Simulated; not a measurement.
**C₆H₁₃GeN: a spread of methods and bases**

Aim: run C₆H₁₃GeN under a spread of inputs, and see what each costs and gives.

Computed with an electronic-structure code, Gaussian basis. Level: the settings change from run to run.

## 1. The relaxed structure

The structure was relaxed beforehand with PBE0-D4 in a triple-zeta def2 set.

SMILES `C=CC[N]([GeH3])CC=C`, 21 atoms, charge 0, spin multiplicity 1.

Atoms are counted from 1 here; the program's logs count them from 0.

Bond lengths: C1–C2 1.325 Å, C1–H9 1.084 Å, C1–H10 1.083 Å, C2–C3 1.502 Å, C2–H11 1.089 Å, C3–N4 1.437 Å, C3–H12 1.100 Å, C3–H13 1.101 Å, N4–Ge5 1.835 Å, N4–C6 1.449 Å, Ge5–H14 1.537 Å, Ge5–H15 1.544 Å, Ge5–H16 1.540 Å, C6–C7 1.500 Å, C6–H17 1.097 Å, C6–H18 1.099 Å, C7–C8 1.326 Å, C7–H19 1.087 Å and more. Angles: C2–C1–H9 121.7°, C2–C1–H10 121.1°, H9–C1–H10 117.2°, C1–C2–C3 126.5°, C1–C2–H11 119.2°, C3–C2–H11 114.3°, C2–C3–N4 118.4°, C2–C3–H12 108.4°, C2–C3–H13 106.9°, N4–C3–H12 108.4°, N4–C3–H13 109.3°, H12–C3–H13 104.7°, C3–N4–Ge5 121.0°, C3–N4–C6 118.5°, Ge5–N4–C6 119.2°, N4–Ge5–H14 106.0°, N4–Ge5–H15 114.6°, N4–Ge5–H16 106.4° and more.

## 2. CAM-B3LYP/def2-TZVP

Set apart from the defaults: unrestricted orbitals, D4 dispersion, the search for lower states set to full.

The input, in.yaml:

```yaml
crystal:
  periodic: [false, false, false]
  atoms:
    - {symbol: C, position_ang: [0.984757, -1.574719, -1.375193]}
    - {symbol: C, position_ang: [0.132134, -0.850552, -2.084593]}
    - {symbol: C, position_ang: [-0.886447, 0.113231, -1.545934]}
    - {symbol: N, position_ang: [-0.936479, 0.332697, -0.126248]}
    - {symbol: Ge, position_ang: [-1.654297, -0.925703, 0.999388]}
    - {symbol: C, position_ang: [-0.158188, 1.419394, 0.432214]}
    - {symbol: C, position_ang: [1.251375, 1.072098, 0.810947]}
    - {symbol: C, position_ang: [1.699522, 1.077597, 2.058501]}
    - {symbol: H, position_ang: [1.031772, -1.503307, -0.294611]}
    - {symbol: H, position_ang: [1.667580, -2.265471, -1.855387]}
    - {symbol: H, position_ang: [0.116363, -0.959342, -3.168489]}
    - {symbol: H, position_ang: [-0.741580, 1.084128, -2.042286]}
    - {symbol: H, position_ang: [-1.870790, -0.234171, -1.894780]}
    - {symbol: H, position_ang: [-2.730048, -1.660286, 0.183429]}
    - {symbol: H, position_ang: [-0.639045, -1.949949, 1.550465]}
    - {symbol: H, position_ang: [-2.258512, -0.153823, 2.187180]}
    - {symbol: H, position_ang: [-0.670899, 1.803201, 1.323062]}
    - {symbol: H, position_ang: [-0.148465, 2.239676, -0.298571]}
    - {symbol: H, position_ang: [1.912285, 0.780277, -0.001262]}
    - {symbol: H, position_ang: [2.720011, 0.805946, 2.303124]}
    - {symbol: H, position_ang: [1.054353, 1.359778, 2.886146]}
basis:
  gaussian: {orbitals: def2-TZVP}
magnetization: {spin_polarized: true, initial_magnetization: 0}
hamiltonian: {xc: {name: CAM-B3LYP}, dispersion: d4}
scf: {lower_state_search: full}
```

The run is started by

```bash
$ dft run in.yaml --threads 4 --pin off --events-out ev --progress --plain --max-ram 46080MiB --backend cuda --devices 0, --max-vram 37GiB
```

The log of the run:

```text
Functional definition: CAM-B3LYP
  name "CAM-B3LYP"
  cite "Yanai, Tew & Handy, Chem. Phys. Lett. 393, 51 (2004) doi:10.1016/j.cplett.2004.06.011"
  cite "Iikura, Tsuneda, Yanai & Hirao, J. Chem. Phys. 115, 3540 (2001) doi:10.1063/1.1383587"
  cite "Becke, Phys. Rev. A 38, 3098 (1988) doi:10.1103/PhysRevA.38.3098"
  cite "Lee, Yang & Parr, Phys. Rev. B 37, 785 (1988) doi:10.1103/PhysRevB.37.785"
  cite "Vosko, Wilk & Nusair, Can. J. Phys. 58, 1200 (1980) doi:10.1139/p80-159"
  parameter alpha = 0.19
  parameter beta = 0.46
  parameter omega = 0.33/bohr
  parameter ac = 0.81
  # Exact exchange under (alpha + beta erf(omega r))/r, Becke's under what is left of 1/r.
  exchange = (1 - alpha - beta)*b88_x + beta*b88_x_sr(omega) + alpha*exact_x + beta*exact_x_lr(omega)
  correlation = (1 - ac)*vwn5_c + ac*lyp_c
2196 factors; their error is unknown
627 factors; integrals over basis functions are off by at most 1.7e-5 eV
mean field evaluation 1: about -64430.9224 eV, gradient 5.1e1 eV
mean field evaluation 2: about -64429.4141 eV, gradient 5.5e1 eV
mean field evaluation 4: about -64442.0722 eV, gradient 2.8e0 eV
mean field evaluation 8: about -64442.1056 eV, gradient 5.1e-2 eV
mean field evaluation 16: about -64442.2721 eV, gradient 3.5e-4 eV
mean field -64442.27211238 eV, -2368.2098195891 hartree, gradient 6.4e-5 eV, S^2 0.000000; 0 other end points of the search recorded, 0 dependent functions left out
reference -64442.27228597 eV, -2368.2098259685 hartree; 44, 44 occupied and 299, 299 virtual orbitals, 2196 factors
Total energy: -64442.78849726 eV, -2368.2287963836 hartree
```

It took 3.8 s on 1 × H100 (card shared with other runs) with 4 threads of AMD EPYC 7R13, shared host; peak host memory 1 GiB.

⟨S²⟩ 0.000.

## 3. B97M-V/def2-SVPD

Set apart from the defaults: charge +1, multiplicity 2, restricted open-shell orbitals.

in.yaml: that of step 2 with these lines changed.

```diff
@@ -25,5 +25,6 @@
 basis:
-  gaussian: {orbitals: def2-TZVP}
-magnetization: {spin_polarized: true, initial_magnetization: 0}
-hamiltonian: {xc: {name: CAM-B3LYP}, dispersion: d4}
-scf: {lower_state_search: full}
+  gaussian: {orbitals: def2-SVPD}
+total_charge: 1
+magnetization: {spin_polarized: false, initial_magnetization: 1}
+hamiltonian: {xc: {name: B97M-V}}
+output: {forces: true}
```

The command is unchanged.

The log of the run (excerpt; [...] marks lines left out):

```text
Functional definition: B97M-V
  name "B97M-V"
  cite "Mardirossian & Head-Gordon, J. Chem. Phys. 142, 074111 (2015) doi:10.1063/1.4907719"
  cite "Becke, J. Chem. Phys. 107, 8554 (1997) doi:10.1063/1.475007"
  cite "Vydrov & Van Voorhis, J. Chem. Phys. 133, 244103 (2010) doi:10.1063/1.3521275"
  # Of w^i u^j: cxij and so on, Table III.
[...]
  gx(w, u) = cx00 + cx01*u + cx02*u^2 + (cx10 + cx11*u)*w
  gss(w, u) = css00 + css02*u^2 + css10*w + (css32*w^3 + css42*w^4)*u^2
  gos(w, u) = cos00 + cos01*u + cos03*u^3 + cos10*w + cos32*w^3*u^2
[...]
      + integral(e_c_pw_mod_opposite_spin*gos(b97_w_opposite, b97_u_opposite)) + vv10(b, c)
2430 factors; their error is unknown
[...]
mean field -64409.38604943 eV, -2367.0012790668 hartree, gradient 3.4e-5 eV, S^2 0.750000; 6 other end points of the search recorded, 0 dependent functions left out
[...]
Atom 11 at    -0.741580     1.084128    -2.042286 Å, force     0.047483     0.020169     0.098625 eV/Å
Atom 12 at    -1.870790    -0.234171    -1.894780 Å, force    -0.085125    -0.111175     0.205396 eV/Å
Atom 13 at    -2.730048    -1.660286     0.183429 Å, force     0.234636     0.228328    -0.060106 eV/Å
Atom 14 at    -0.639045    -1.949949     1.550465 Å, force     0.122498     0.350160    -0.279203 eV/Å
Atom 15 at    -2.258512    -0.153823     2.187180 Å, force     0.186373     0.101275    -0.280473 eV/Å
Atom 16 at    -0.670899     1.803201     1.323062 Å, force    -0.075823    -0.160782     0.005006 eV/Å
Atom 17 at    -0.148465     2.239676    -0.298571 Å, force    -0.023485    -0.083332    -0.048248 eV/Å
Atom 18 at     1.912285     0.780277    -0.001262 Å, force    -0.031990    -0.001124    -0.113689 eV/Å
Atom 19 at     2.720011     0.805946     2.303124 Å, force     0.128405     0.174143    -0.071568 eV/Å
Atom 20 at     1.054353     1.359778     2.886146 Å, force    -0.015405    -0.059971     0.118751 eV/Å
Dipole moment:     0.110687     0.320489    -0.191241 e Å
```

Wall time 15 s (1 × H100 (card shared with other runs) with 4 threads of AMD EPYC 7R13, shared host); peak host memory 1.3 GiB.

Largest force 2.838 eV/Å.

## 4. B2PLYP/cc-pVTZ-DK

Options: finite nuclei, relativity set to none.

in.yaml: that of step 3 with these lines changed.

```diff
@@ -25,6 +25,3 @@
 basis:
-  gaussian: {orbitals: def2-SVPD}
-total_charge: 1
-magnetization: {spin_polarized: false, initial_magnetization: 1}
-hamiltonian: {xc: {name: B97M-V}}
-output: {forces: true}
+  gaussian: {orbitals: cc-pVTZ-DK, nuclear_model: gaussian}
+hamiltonian: {xc: {name: B2PLYP}, pseudopotentials: {relativity: none}}
```

The command is unchanged.

The log of the run (excerpt; [...] marks lines left out):

```text
Functional definition: B2PLYP
  name "B2PLYP"
  cite "Grimme, J. Chem. Phys. 124, 034108 (2006) doi:10.1063/1.2148954"
  cite "Becke, Phys. Rev. A 38, 3098 (1988) doi:10.1103/PhysRevA.38.3098"
  cite "Lee, Yang & Parr, Phys. Rev. B 37, 785 (1988) doi:10.1103/PhysRevB.37.785"
[...]
2500 factors; integrals over basis functions are off by at most 9.7e-4 eV
[...]
mean field -64060.45094835 eV, -2354.1781506186 hartree, gradient 3.0e-6 eV, S^2 0.000000; 0 other end points of the search recorded, 0 dependent functions left out
16 core orbitals not correlated: weight in the atoms' cores, before any rotation towards them, 0.999 or more for the frozen orbitals, at most 0.000 for the correlated occupied ones
reference -64060.45116595 eV, -2354.1781586154 hartree; 28, 28 occupied and 391, 391 virtual orbitals, 2500 factors
second order -46.95330367 eV of doubles, -0.00000000 eV of singles
WARN: the results are in doubt because the basis set is contracted for relativity, which is off
Total energy: -64073.12855794 eV, -2354.6440441779 hartree
In doubt: the basis set is contracted for relativity, which is off
```

Run time: 4.8 s. Hardware: 1 × H100 (card shared with other runs) with 4 threads of AMD EPYC 7R13, shared host; peak host memory 2.2 GiB.

## 5. LC-wPBE/aug-cc-pVDZ

This run has high accuracy.

in.yaml: that of step 4 with these lines changed.

```diff
@@ -25,3 +25,4 @@
 basis:
-  gaussian: {orbitals: cc-pVTZ-DK, nuclear_model: gaussian}
-hamiltonian: {xc: {name: B2PLYP}, pseudopotentials: {relativity: none}}
+  gaussian: {orbitals: aug-cc-pVDZ}
+hamiltonian: {xc: {name: LC-wPBE}}
+accuracy: high
```

Same command.

The log of the run (excerpt; [...] marks lines left out):

```text
Functional definition: LC-wPBE
  name "LC-wPBE"
  cite "Vydrov & Scuseria, J. Chem. Phys. 125, 234109 (2006) doi:10.1063/1.2409292"
  cite "Heyd & Scuseria, J. Chem. Phys. 120, 7274 (2004) doi:10.1063/1.1668634"
  cite "Ernzerhof & Perdew, J. Chem. Phys. 109, 3313 (1998) doi:10.1063/1.476928"
  cite "Perdew, Burke & Ernzerhof, Phys. Rev. Lett. 77, 3865 (1996) doi:10.1103/PhysRevLett.77.3865"
  parent pbe
[...]
6122 factors; integrals over basis functions are off by at most 4.4e-9 eV
1553 factors; integrals over basis functions are off by at most 2.4e-9 eV
[...]
mean field -64427.80914726 eV, -2367.6783154241 hartree, gradient 4.0e-8 eV, S^2 0.000000; 0 other end points of the search recorded, 0 dependent functions left out
reference -64427.80914726 eV, -2367.6783154242 hartree; 44, 44 occupied and 270, 270 virtual orbitals, 6122 factors
Total energy: -64427.80914726 eV, -2367.6783154242 hartree
```

Wall time 12 s (1 × H100 (card shared with other runs) with 4 threads of AMD EPYC 7R13, shared host); peak host memory 1.6 GiB.

## 6. RPA/x2c-TZVPPall

Options: unrestricted orbitals, atoms shaken by 0.08 Å, correlated electrons set to outside_noble_gas.

The input, in.yaml:

```yaml
crystal:
  periodic: [false, false, false]
  atoms:
    - {symbol: C, position_ang: [0.962037, -1.497400, -1.452923]}
    - {symbol: C, position_ang: [0.061154, -0.808893, -1.968497]}
    - {symbol: C, position_ang: [-0.967880, 0.102223, -1.517583]}
    - {symbol: N, position_ang: [-0.824610, 0.310387, -0.098491]}
    - {symbol: Ge, position_ang: [-1.606743, -0.950227, 0.998781]}
    - {symbol: C, position_ang: [-0.133774, 1.455997, 0.458258]}
    - {symbol: C, position_ang: [1.127911, 1.186871, 0.913815]}
    - {symbol: C, position_ang: [1.712309, 1.133219, 2.041974]}
    - {symbol: H, position_ang: [1.005074, -1.556370, -0.205918]}
    - {symbol: H, position_ang: [1.678925, -2.368967, -1.892735]}
    - {symbol: H, position_ang: [-0.071380, -1.106646, -3.046006]}
    - {symbol: H, position_ang: [-0.696704, 1.098118, -1.942428]}
    - {symbol: H, position_ang: [-1.861890, -0.249572, -1.937531]}
    - {symbol: H, position_ang: [-2.844635, -1.653931, 0.415710]}
    - {symbol: H, position_ang: [-0.510956, -1.912183, 1.643675]}
    - {symbol: H, position_ang: [-2.286214, -0.155288, 2.213858]}
    - {symbol: H, position_ang: [-0.720266, 1.805602, 1.241120]}
    - {symbol: H, position_ang: [-0.137213, 2.101639, -0.372185]}
    - {symbol: H, position_ang: [1.947578, 0.648295, 0.077552]}
    - {symbol: H, position_ang: [2.754735, 0.890098, 2.330209]}
    - {symbol: H, position_ang: [1.141564, 1.373126, 2.769857]}
basis:
  gaussian: {orbitals: x2c-TZVPPall}
magnetization: {spin_polarized: true, initial_magnetization: 0}
hamiltonian: {xc: {name: HF}}
correlation: {method: rpa, electrons: outside_noble_gas}
```

The command is unchanged.

The log of the run:

```text
Functional definition: HF
  name "HF"
  cite "Fock, Z. Phys. 61, 126 (1930) doi:10.1007/BF01340294"
  parent pbe
  exchange = exact_x
  correlation = 0
2644 factors; integrals over basis functions are off by at most 1.2e-3 eV
mean field evaluation 1: about -64928.8249 eV, gradient 3.5e1 eV
mean field evaluation 2: about -64928.8344 eV, gradient 3.5e1 eV
mean field evaluation 4: about -64935.5246 eV, gradient 5.1e0 eV
mean field evaluation 8: about -64935.6646 eV, gradient 5.1e-4 eV
mean field evaluation 16: about -64934.0825 eV, gradient 7.4e0 eV
mean field -64935.66461341 eV, -2386.3416595685 hartree, gradient 2.3e-6 eV, S^2 0.000000; 4 other end points of the search recorded, 0 dependent functions left out
21 core orbitals not correlated: weight in the atoms' cores, before any rotation towards them, 0.997 or more for the frozen orbitals, at most 0.002 for the correlated occupied ones
reference -64935.66461341 eV, -2386.3416595685 hartree; 23, 23 occupied and 403, 403 virtual orbitals, 2644 factors
Total energy: -64979.75449746 eV, -2387.9619329222 hartree
Relativity: scalar
```

Run time: 11 s. Hardware: 1 × H100 (card shared with other runs) with 4 threads of AMD EPYC 7R13, shared host; peak host memory 2.4 GiB.

⟨S²⟩ 0.000.

## 7. PBE0-DH/aug-pcseg-2

This run has charge +1, multiplicity 2, a grid of angular degree 11.

The input, in.yaml:

```yaml
crystal:
  periodic: [false, false, false]
  atoms:
    - {symbol: C, position_ang: [0.984757, -1.574719, -1.375193]}
    - {symbol: C, position_ang: [0.132134, -0.850552, -2.084593]}
    - {symbol: C, position_ang: [-0.886447, 0.113231, -1.545934]}
    - {symbol: N, position_ang: [-0.936479, 0.332697, -0.126248]}
    - {symbol: Ge, position_ang: [-1.654297, -0.925703, 0.999388]}
    - {symbol: C, position_ang: [-0.158188, 1.419394, 0.432214]}
    - {symbol: C, position_ang: [1.251375, 1.072098, 0.810947]}
    - {symbol: C, position_ang: [1.699522, 1.077597, 2.058501]}
    - {symbol: H, position_ang: [1.031772, -1.503307, -0.294611]}
    - {symbol: H, position_ang: [1.667580, -2.265471, -1.855387]}
    - {symbol: H, position_ang: [0.116363, -0.959342, -3.168489]}
    - {symbol: H, position_ang: [-0.741580, 1.084128, -2.042286]}
    - {symbol: H, position_ang: [-1.870790, -0.234171, -1.894780]}
    - {symbol: H, position_ang: [-2.730048, -1.660286, 0.183429]}
    - {symbol: H, position_ang: [-0.639045, -1.949949, 1.550465]}
    - {symbol: H, position_ang: [-2.258512, -0.153823, 2.187180]}
    - {symbol: H, position_ang: [-0.670899, 1.803201, 1.323062]}
    - {symbol: H, position_ang: [-0.148465, 2.239676, -0.298571]}
    - {symbol: H, position_ang: [1.912285, 0.780277, -0.001262]}
    - {symbol: H, position_ang: [2.720011, 0.805946, 2.303124]}
    - {symbol: H, position_ang: [1.054353, 1.359778, 2.886146]}
basis:
  gaussian: {orbitals: aug-pcseg-2, final_grid: {core_spheres: 5, valence_spheres: 4, degree: 11}}
total_charge: 1
magnetization: {spin_polarized: true, initial_magnetization: 1}
hamiltonian: {xc: {name: PBE0-DH}}
output: {forces: true}
```

Same command.

The log of the run (excerpt; [...] marks lines left out):

```text
Functional definition: PBE0-DH
  name "PBE0-DH"
  cite "Brémond & Adamo, J. Chem. Phys. 135, 024106 (2011) doi:10.1063/1.3604569"
  cite "Perdew, Burke & Ernzerhof, Phys. Rev. Lett. 77, 3865 (1996) doi:10.1103/PhysRevLett.77.3865"
[...]
4049 factors; integrals over basis functions are off by at most 1.0e-3 eV
[...]
mean field -64411.04038943 eV, -2367.0620749402 hartree, gradient 6.9e-6 eV, S^2 0.759229; 2 other end points of the search recorded, 0 dependent functions left out
16 core orbitals not correlated: weight in the atoms' cores, before any rotation towards them, 1.000 or more for the frozen orbitals, at most 0.000 for the correlated occupied ones
reference -64411.04041296 eV, -2367.0620758049 hartree; 28, 27 occupied and 636, 637 virtual orbitals, 4049 factors
second order -46.13587766 eV of doubles, -0.00000000 eV of singles
[...]
Atom 11 at    -0.741580     1.084128    -2.042286 Å, force     0.113586    -0.185924     0.301110 eV/Å
Atom 12 at    -1.870790    -0.234171    -1.894780 Å, force     0.124608    -0.034230     0.268928 eV/Å
Atom 13 at    -2.730048    -1.660286     0.183429 Å, force     0.288806     0.291433     0.023662 eV/Å
Atom 14 at    -0.639045    -1.949949     1.550465 Å, force     0.064128     0.510265    -0.392642 eV/Å
Atom 15 at    -2.258512    -0.153823     2.187180 Å, force     0.205148     0.069528    -0.395809 eV/Å
Atom 16 at    -0.670899     1.803201     1.323062 Å, force    -0.026649    -0.273215    -0.199089 eV/Å
Atom 17 at    -0.148465     2.239676    -0.298571 Å, force    -0.003479    -0.361555     0.048723 eV/Å
Atom 18 at     1.912285     0.780277    -0.001262 Å, force    -0.157568     0.127621     0.086578 eV/Å
Atom 19 at     2.720011     0.805946     2.303124 Å, force    -0.111025     0.183612    -0.147617 eV/Å
Atom 20 at     1.054353     1.359778     2.886146 Å, force     0.147240    -0.069081    -0.108894 eV/Å
Dipole moment:     0.031394     0.312726    -0.208180 e Å
```

Wall time 39 s (1 × H100 (card shared with other runs) with 4 threads of AMD EPYC 7R13, shared host); peak host memory 10 GiB.

Largest force 3.100 eV/Å, ⟨S²⟩ 0.759.

## 8. B2GP-PLYP/def2-mTZVPP

Options: density fitting with def2-universal-jkfit.

in.yaml: that of step 7 with these lines changed.

```diff
@@ -25,6 +25,4 @@
 basis:
-  gaussian: {orbitals: aug-pcseg-2, final_grid: {core_spheres: 5, valence_spheres: 4, degree: 11}}
-total_charge: 1
-magnetization: {spin_polarized: true, initial_magnetization: 1}
-hamiltonian: {xc: {name: PBE0-DH}}
+  gaussian: {orbitals: def2-mTZVPP, fitting: {mean_field: def2-universal-jkfit}}
+hamiltonian: {xc: {name: B2GP-PLYP}}
 output: {forces: true}
```

The run is started by

```bash
$ dft run in.yaml --threads 4 --pin off --events-out ev --progress --plain --max-ram 46080MiB --backend cpu
```

The log of the run (excerpt; [...] marks lines left out):

```text
Functional definition: B2GP-PLYP
  name "B2GP-PLYP"
  cite "Karton, Tarnopolsky, Lamère, Schatz & Martin, J. Phys. Chem. A 112, 12868 (2008) doi:10.1021/jp801805p"
  cite "Becke, Phys. Rev. A 38, 3098 (1988) doi:10.1103/PhysRevA.38.3098"
  cite "Lee, Yang & Parr, Phys. Rev. B 37, 785 (1988) doi:10.1103/PhysRevB.37.785"
[...]
1027 factors; integrals over basis functions are off by at most 4.0e-1 eV
[...]
mean field -64403.79455980 eV, -2366.7957956128 hartree, gradient 3.1e-6 eV, S^2 0.000000; 0 other end points of the search recorded, 0 dependent functions left out
16 core orbitals not correlated: weight in the atoms' cores, before any rotation towards them, 1.000 or more for the frozen orbitals, at most 0.000 for the correlated occupied ones
reference -64403.79471832 eV, -2366.7958014381 hartree; 28, 28 occupied and 195, 195 virtual orbitals, 1027 factors
[...]
Atom 11 at    -0.741580     1.084128    -2.042286 Å, force    -0.003767    -0.107718     0.074377 eV/Å
Atom 12 at    -1.870790    -0.234171    -1.894780 Å, force     0.114638     0.029726     0.069527 eV/Å
Atom 13 at    -2.730048    -1.660286     0.183429 Å, force     0.139113     0.092043     0.113656 eV/Å
Atom 14 at    -0.639045    -1.949949     1.550465 Å, force    -0.150067     0.130146    -0.063792 eV/Å
Atom 15 at    -2.258512    -0.153823     2.187180 Å, force     0.077249    -0.114375    -0.153352 eV/Å
Atom 16 at    -0.670899     1.803201     1.323062 Å, force     0.040257    -0.052496    -0.096191 eV/Å
Atom 17 at    -0.148465     2.239676    -0.298571 Å, force    -0.005787    -0.098188     0.086046 eV/Å
Atom 18 at     1.912285     0.780277    -0.001262 Å, force    -0.080307     0.055506     0.118870 eV/Å
Atom 19 at     2.720011     0.805946     2.303124 Å, force    -0.145879     0.035912    -0.030200 eV/Å
Atom 20 at     1.054353     1.359778     2.886146 Å, force     0.105546    -0.042109    -0.117469 eV/Å
Dipole moment:    -0.013835     0.050147    -0.091414 e Å
```

Wall time 16 s (4 threads of AMD EPYC 7R13, shared host); peak memory 0.78 GiB.

Largest force 0.474 eV/Å, dipole 0.51 D.

(Continued in part 2 of 2.)
